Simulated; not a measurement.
# CH7BSi2: single points with varied inputs, part 2 of 2

Gaussian basis; the settings change from run to run. The steps go on from the part before.

### 7 BHLYP/cc-pVDZ

This run has atoms shaken by 0.03 Å, a grid of angular degree 47, D3(BJ) with three-body dispersion, high accuracy.

Input file in.yaml:

```yaml
crystal:
  periodic: [false, false, false]
  atoms:
    - {symbol: B, position_ang: [0.521744, -0.370560, 1.005196]}
    - {symbol: C, position_ang: [0.978648, -1.071328, -0.270523]}
    - {symbol: Si, position_ang: [-0.783719, -0.270128, -0.843848]}
    - {symbol: Si, position_ang: [-0.217179, 1.445226, 0.764194]}
    - {symbol: H, position_ang: [-0.012039, -0.920176, 1.864885]}
    - {symbol: H, position_ang: [1.095565, -2.165217, -0.304043]}
    - {symbol: H, position_ang: [1.706727, -0.596002, -0.903840]}
    - {symbol: H, position_ang: [-0.499585, 0.355453, -2.186792]}
    - {symbol: H, position_ang: [-1.841863, -1.165333, -0.832552]}
    - {symbol: H, position_ang: [0.416478, 2.530467, -0.027856]}
    - {symbol: H, position_ang: [-1.175183, 1.989551, 1.703958]}
basis:
  gaussian: {orbitals: cc-pVDZ, final_grid: {core_spheres: 20, valence_spheres: 16, degree: 47}}
hamiltonian: {xc: {name: BHLYP}, dispersion: d3bjatm}
accuracy: high
output: {forces: true}
```

On the command line:

```
dft run in.yaml --threads 2 --pin off --events-out ev --progress --plain --max-ram 4352MiB
```

Output (excerpt; [...] marks lines left out):

```text
Functional definition: BHLYP
  name "BHLYP"
  cite "Becke, J. Chem. Phys. 98, 1372 (1993) doi:10.1063/1.464304"
  cite "Becke, Phys. Rev. A 38, 3098 (1988) doi:10.1103/PhysRevA.38.3098"
  cite "Lee, Yang & Parr, Phys. Rev. B 37, 785 (1988) doi:10.1103/PhysRevB.37.785"
[...]
2381 factors; integrals over basis functions are off by at most 3.7e-9 eV
[...]
mean field -17579.92973930 eV, -646.0505018149 hartree, gradient 7.5e-8 eV, S^2 0.000000; 0 other end points of the search recorded, 0 dependent functions left out
[...]
reference -17579.92977046 eV, -646.0505029598 hartree; 23, 23 occupied and 76, 76 virtual orbitals, 2381 factors
Total energy: -17580.34138532 eV, -646.0656295273 hartree
Atom 0 at     0.521744    -0.370560     1.005196 Å, force     0.790450     0.923374    -0.653273 eV/Å
Atom 1 at     0.978648    -1.071328    -0.270523 Å, force    -0.595058    -0.464690     0.239970 eV/Å
Atom 2 at    -0.783719    -0.270128    -0.843848 Å, force     2.343544     1.475601    -0.507064 eV/Å
Atom 3 at    -0.217179     1.445226     0.764194 Å, force     0.426397    -0.364484    -0.468345 eV/Å
Atom 4 at    -0.012039    -0.920176     1.864885 Å, force    -0.656867    -0.857125     0.893665 eV/Å
Atom 5 at     1.095565    -2.165217    -0.304043 Å, force    -0.204193     0.375741     0.107069 eV/Å
Atom 6 at     1.706727    -0.596002    -0.903840 Å, force     0.225542     0.362319    -0.402865 eV/Å
Atom 7 at    -0.499585     0.355453    -2.186792 Å, force    -0.200802    -0.297330     0.368893 eV/Å
Atom 8 at    -1.841863    -1.165333    -0.832552 Å, force    -1.684797    -1.266469     0.026903 eV/Å
Atom 9 at     0.416478     2.530467    -0.027856 Å, force    -0.005072    -0.058449    -0.052330 eV/Å
Atom 10 at    -1.175183     1.989551     1.703958 Å, force    -0.439144     0.171513     0.447377 eV/Å
Dipole moment:    -0.049320    -0.026024    -0.106468 e Å
```

It took 8.5 s on 2 threads of Arm Neoverse V1, shared host; peak memory 0.39 GiB.

Largest force 2.815 eV/Å, dipole 0.58 D.

### 8 r2SCAN/x2c-TZVPPall

This run has multiplicity 3, restricted open-shell orbitals.

Input file in.yaml:

```yaml
crystal:
  periodic: [false, false, false]
  atoms:
    - {symbol: B, position_ang: [0.511816, -0.322620, 1.017709]}
    - {symbol: C, position_ang: [0.990906, -1.029392, -0.259564]}
    - {symbol: Si, position_ang: [-0.691629, -0.256232, -0.846486]}
    - {symbol: Si, position_ang: [-0.231558, 1.461666, 0.774194]}
    - {symbol: H, position_ang: [-0.099792, -0.969317, 1.827510]}
    - {symbol: H, position_ang: [1.085944, -2.112088, -0.264811]}
    - {symbol: H, position_ang: [1.723196, -0.549069, -0.909950]}
    - {symbol: H, position_ang: [-0.483458, 0.333993, -2.190000]}
    - {symbol: H, position_ang: [-1.879188, -1.137824, -0.799844]}
    - {symbol: H, position_ang: [0.407260, 2.541094, -0.022631]}
    - {symbol: H, position_ang: [-1.268099, 1.982790, 1.694573]}
basis:
  gaussian: {orbitals: x2c-TZVPPall}
magnetization: {spin_polarized: false, initial_magnetization: 2}
hamiltonian: {xc: {name: r2SCAN}}
output: {forces: true}
```

The command is unchanged.

Output (excerpt; [...] marks lines left out):

```text
Functional definition: r2SCAN
  name "r2SCAN"
  cite "Furness, Kaplan, Ning, Perdew & Sun, J. Phys. Chem. Lett. 11, 8208 (2020) doi:10.1021/acs.jpclett.0c02405"
  cite "Furness, Kaplan, Ning, Perdew & Sun, J. Phys. Chem. Lett. 11, 9248 (2020) doi:10.1021/acs.jpclett.0c03077"
  parent r2scan
[...]
1367 factors; their error is unknown
[...]
mean field -17610.19202239 eV, -647.1626202059 hartree, gradient 2.4e-5 eV, S^2 2.000000; 7 other end points of the search recorded, 0 dependent functions left out
[...]
reference -17610.19204012 eV, -647.1626208576 hartree; 24, 22 occupied and 220, 222 virtual orbitals, 1367 factors
Total energy: -17610.19204012 eV, -647.1626208576 hartree
Relativity: scalar
Atom 0 at     0.511816    -0.322620     1.017709 Å, force     0.013471    -1.881029     0.804012 eV/Å
Atom 1 at     0.990906    -1.029392    -0.259564 Å, force    -0.853428     0.216455    -1.343964 eV/Å
Atom 2 at    -0.691629    -0.256232    -0.846486 Å, force     1.697342    -0.984287     0.377116 eV/Å
Atom 3 at    -0.231558     1.461666     0.774194 Å, force    -1.463520     1.234396    -0.744942 eV/Å
Atom 4 at    -0.099792    -0.969317     1.827510 Å, force     0.304691     0.490730     0.580230 eV/Å
Atom 5 at     1.085944    -2.112088    -0.264811 Å, force     0.120425     0.066216     0.107001 eV/Å
Atom 6 at     1.723196    -0.549069    -0.909950 Å, force     0.234492    -0.089509     0.003427 eV/Å
Atom 7 at    -0.483458     0.333993    -2.190000 Å, force    -0.354317     0.357758    -0.516403 eV/Å
Atom 8 at    -1.879188    -1.137824    -0.799844 Å, force    -0.175823     0.278449     0.274837 eV/Å
Atom 9 at     0.407260     2.541094    -0.022631 Å, force     0.411917     0.270665     0.469622 eV/Å
Atom 10 at    -1.268099     1.982790     1.694573 Å, force     0.064750     0.040156    -0.010935 eV/Å
Dipole moment:    -0.200889     0.187862    -0.152701 e Å
```

Run time: 39 s. Hardware: 2 threads of Arm Neoverse V1, shared host; peak memory 0.57 GiB.

Largest force 2.054 eV/Å, dipole 1.51 D.

### 9 r2SCAN0/6-31++G**

Set apart from the defaults: atoms shaken by 0.15 Å.

Input file in.yaml:

```yaml
crystal:
  periodic: [false, false, false]
  atoms:
    - {symbol: B, position_ang: [0.230879, -0.190233, 0.837386]}
    - {symbol: C, position_ang: [1.000414, -1.144677, -0.414748]}
    - {symbol: Si, position_ang: [-0.581813, -0.298906, -0.580906]}
    - {symbol: Si, position_ang: [-0.418846, 1.654606, 1.075199]}
    - {symbol: H, position_ang: [-0.171257, -1.292471, 1.895465]}
    - {symbol: H, position_ang: [0.638132, -2.100765, -0.410884]}
    - {symbol: H, position_ang: [1.758797, -0.385197, -0.777320]}
    - {symbol: H, position_ang: [-0.319808, 0.464362, -2.313545]}
    - {symbol: H, position_ang: [-1.884131, -1.161696, -0.614733]}
    - {symbol: H, position_ang: [0.556738, 2.600025, -0.358368]}
    - {symbol: H, position_ang: [-1.519893, 2.085121, 1.858686]}
basis:
  gaussian: {orbitals: "6-31++G**"}
hamiltonian: {xc: {name: r2SCAN0}}
output: {forces: true}
```

Launched as before.

Output (excerpt; [...] marks lines left out):

```text
Functional definition: r2SCAN0
  name "r2SCAN0"
  cite "Bursch, Neugebauer, Ehlert & Grimme, J. Chem. Phys. 156, 134105 (2022) doi:10.1063/5.0086040"
  cite "Furness, Kaplan, Ning, Perdew & Sun, J. Phys. Chem. Lett. 11, 8208 (2020) doi:10.1021/acs.jpclett.0c02405"
  cite "Furness, Kaplan, Ning, Perdew & Sun, J. Phys. Chem. Lett. 11, 9248 (2020) doi:10.1021/acs.jpclett.0c03077"
  parent r2scan
[...]
1111 factors; integrals over basis functions are off by at most 9.5e-4 eV
[...]
mean field -17570.24544371 eV, -645.6946105163 hartree, gradient 2.4e-5 eV, S^2 0.000000; 0 other end points of the search recorded, 0 dependent functions left out
[...]
reference -17570.24547560 eV, -645.6946116883 hartree; 23, 23 occupied and 103, 103 virtual orbitals, 1111 factors
Total energy: -17570.24547560 eV, -645.6946116883 hartree
[...]
Atom 1 at     1.000414    -1.144677    -0.414748 Å, force     0.316482     6.600805     2.331551 eV/Å
Atom 2 at    -0.581813    -0.298906    -0.580906 Å, force    -7.775477     0.316243   -12.985859 eV/Å
Atom 3 at    -0.418846     1.654606     1.075199 Å, force     4.565182    -1.252129    -3.687441 eV/Å
Atom 4 at    -0.171257    -1.292471     1.895465 Å, force     0.203464     2.851734    -2.374547 eV/Å
Atom 5 at     0.638132    -2.100765    -0.410884 Å, force     0.888814    -2.853748     0.149999 eV/Å
Atom 6 at     1.758797    -0.385197    -0.777320 Å, force    -0.486298    -2.479747    -0.410074 eV/Å
Atom 7 at    -0.319808     0.464362    -2.313545 Å, force    -0.845713    -0.804442     3.013715 eV/Å
Atom 8 at    -1.884131    -1.161696    -0.614733 Å, force     1.011100     0.730675    -0.238859 eV/Å
Atom 9 at     0.556738     2.600025    -0.358368 Å, force    -2.102517    -1.007660     2.503291 eV/Å
Atom 10 at    -1.519893     2.085121     1.858686 Å, force    -1.076628     0.469643     0.328341 eV/Å
Dipole moment:    -0.218526     0.280581     0.194522 e Å
```

Run time: 7 s. Hardware: 2 threads of Arm Neoverse V1, shared host; peak memory 0.27 GiB.

Largest force 15.139 eV/Å, dipole 1.95 D.

### 10 PBE-QIDH/def2-SVP

This run has unrestricted orbitals, density fitting with def2-universal-jkfit, high accuracy.

Input file in.yaml:

```yaml
crystal:
  periodic: [false, false, false]
  atoms:
    - {symbol: B, position_ang: [0.511816, -0.322620, 1.017709]}
    - {symbol: C, position_ang: [0.990906, -1.029392, -0.259564]}
    - {symbol: Si, position_ang: [-0.691629, -0.256232, -0.846486]}
    - {symbol: Si, position_ang: [-0.231558, 1.461666, 0.774194]}
    - {symbol: H, position_ang: [-0.099792, -0.969317, 1.827510]}
    - {symbol: H, position_ang: [1.085944, -2.112088, -0.264811]}
    - {symbol: H, position_ang: [1.723196, -0.549069, -0.909950]}
    - {symbol: H, position_ang: [-0.483458, 0.333993, -2.190000]}
    - {symbol: H, position_ang: [-1.879188, -1.137824, -0.799844]}
    - {symbol: H, position_ang: [0.407260, 2.541094, -0.022631]}
    - {symbol: H, position_ang: [-1.268099, 1.982790, 1.694573]}
basis:
  gaussian: {orbitals: def2-SVP, fitting: {mean_field: def2-universal-jkfit}}
magnetization: {spin_polarized: true, initial_magnetization: 0}
hamiltonian: {xc: {name: PBE-QIDH}}
accuracy: high
```

Same command.

Output (excerpt; [...] marks lines left out):

```text
Functional definition: PBE-QIDH
  name "PBE-QIDH"
  cite "Brémond, Sancho-García, Pérez-Jiménez & Adamo, J. Chem. Phys. 141, 031101 (2014) doi:10.1063/1.4890314"
  cite "Perdew, Burke & Ernzerhof, Phys. Rev. Lett. 77, 3865 (1996) doi:10.1103/PhysRevLett.77.3865"
[...]
532 factors; integrals over basis functions are off by at most 3.4e-1 eV
[...]
mean field -17555.79567204 eV, -645.1635912016 hartree, gradient 2.9e-8 eV, S^2 0.000000; 0 other end points of the search recorded, 0 dependent functions left out
12 core orbitals not correlated: weight in the atoms' cores, before any rotation towards them, 1.000 or more for the frozen orbitals, at most 0.000 for the correlated occupied ones
reference -17555.79567318 eV, -645.1635912437 hartree; 11, 11 occupied and 76, 76 virtual orbitals, 532 factors
second order -13.46408512 eV of doubles, -0.00000000 eV of singles
Total energy: -17560.28370155 eV, -645.3285232443 hartree
```

It took 7.5 s on 2 threads of Arm Neoverse V1, shared host; peak memory 0.27 GiB.

⟨S²⟩ 0.000.

### 11 The runs in one table

```
              level  charge  multiplicity               geometry  functions  energy (eV)   time
  BHLYP/aug-cc-pVTZ       0             1                relaxed        353   -17581.939   14 s
    PBE0/def2-TZVPP       0             1                relaxed        244   -17573.669   41 s
       wB97X/6-31G*       0             1  relaxed, point charge         82   -17579.820  5.5 s
   B97/x2c-TZVPPall       0             1                 shaken        244   -17612.180   22 s
     RPBE/6-31++G**       0             3                relaxed        126   -17576.173    7 s
      BHLYP/cc-pVDZ       0             1                 shaken         99   -17580.341  8.5 s
r2SCAN/x2c-TZVPPall       0             3                relaxed        244   -17610.192   39 s
  r2SCAN0/6-31++G**       0             1                 shaken        126   -17570.245    7 s
  PBE-QIDH/def2-SVP       0             1                relaxed         99   -17560.284  7.5 s
```

### 12 Summary of results

The summary covers parts 1 to 2.

| quantity | value |
| --- | --- |
| runs | 9 |
| quickest | wB97X/6-31G*, 5.5 s |
| slowest | PBE0/def2-TZVPP, 41 s |
| spread of total energies, same state and geometry | 21.7 eV |

What this shows: PBE0/def2-TZVPP took 7 times as long as wB97X/6-31G*. The jobs differ in tasks and options as well as level. Total energies at one charge and spin differ by 22 eV between levels, so only differences within one level mean anything. At the PBE0-D4/def2-TZVP geometry and in the same state, runs without warnings or point charges leave forces up to 0.03 eV/Å (PBE0/def2-TZVPP), against 15.1 eV/Å where the atoms were moved.
